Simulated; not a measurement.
Program: an electronic-structure code.

Input:

```yaml
accuracy: low
crystal:
  lattice:
    - [5.7956, 0.0, 0.0]
    - [0.0, 5.6612, 0.0]
    - [0.0, 0.0, 20.692182]
  atoms:
    - { symbol: W, position: [0.0, 0.0, 0.0483274] }
    - { symbol: C, position: [0.0, 0.25, 0.1291814] }
    - { symbol: W, position: [0.25, 0.0, 0.1696084] }
    - { symbol: C, position: [0.25, 0.25, 0.2504624] }
    - { symbol: W, position: [0.0, 0.0, 0.2908894] }
    - { symbol: C, position: [0.0, 0.25, 0.3717434] }
    - { symbol: W, position: [0.0, 0.5, 0.0483274] }
    - { symbol: C, position: [0.0, 0.75, 0.1291814] }
    - { symbol: W, position: [0.25, 0.5, 0.1696084] }
    - { symbol: C, position: [0.25, 0.75, 0.2504624] }
    - { symbol: W, position: [0.0, 0.5, 0.2908894] }
    - { symbol: C, position: [0.0, 0.75, 0.3717434] }
    - { symbol: W, position: [0.5, 0.0, 0.0483274] }
    - { symbol: C, position: [0.5, 0.25, 0.1291814] }
    - { symbol: W, position: [0.75, 0.0, 0.1696084] }
    - { symbol: C, position: [0.75, 0.25, 0.2504624] }
    - { symbol: W, position: [0.5, 0.0, 0.2908894] }
    - { symbol: C, position: [0.5, 0.25, 0.3717434] }
    - { symbol: W, position: [0.5, 0.5, 0.0483274] }
    - { symbol: C, position: [0.5, 0.75, 0.1291814] }
    - { symbol: W, position: [0.75, 0.5, 0.1696084] }
    - { symbol: C, position: [0.75, 0.75, 0.2504624] }
    - { symbol: W, position: [0.5, 0.5, 0.2908894] }
    - { symbol: C, position: [0.5, 0.75, 0.3717434] }
    - { symbol: C, position: [0.327672, 0.4234598, 0.5167002] }
    - { symbol: F, position: [0.1065103, 0.3607636, 0.5263415] }
    - { symbol: F, position: [0.4912887, 0.2587349, 0.5263415] }
    - { symbol: F, position: [0.3852171, 0.6508808, 0.5263415] }
basis:
  ecutwfc: 420.0
kpoints:
  mp_grid: { grid: [3, 3, 1] }
hamiltonian:
  xc: pbe
  pseudopotentials: { kind: paw, paw: { folder: soft_1 } }
scf:
  occupations: { method: fermi_dirac, width: 0.1 }
  lower_state_search: "off"
  max_iter: 70
md:
  timestep: 6.0
  n_steps: 25
  ensemble: nve
  initial_velocities: zero
  seed: 218794
  initial_site_velocities:
    - { site: 24, velocity: [0.0, 0.0, -0.052881] }
    - { site: 25, velocity: [0.0, 0.0, -0.052881] }
    - { site: 26, velocity: [0.0, 0.0, -0.052881] }
    - { site: 27, velocity: [0.0, 0.0, -0.052881] }
  constraints: [{ sites: [0, 6, 12, 18] }]
  temperature: 30000.0
```

Run as:

```bash
$ dft run input.yaml --threads 4 --pin off --max-ram 10240MiB --backend cpu --events-out ev --progress --plain --runs-dir out
```

Q: What happens when this is run?

A: The program refused the input.

```
Error: invalid value for `md.temperature`: is set but nothing consumes it — an nve run with initial_velocities: zero has no temperature; set ensemble: nvt_langevin / nvt_nose_hoover / npt_langevin, or initial_velocities: maxwell_boltzmann, or drop the field
```

Timing: the PBE dynamics run behind this (28 atoms in its input) lasted 0.02 s of wall time on 4 threads of AMD EPYC 9R45 (Zen 5). The host was shared, so the time is rough. The program was a development build.
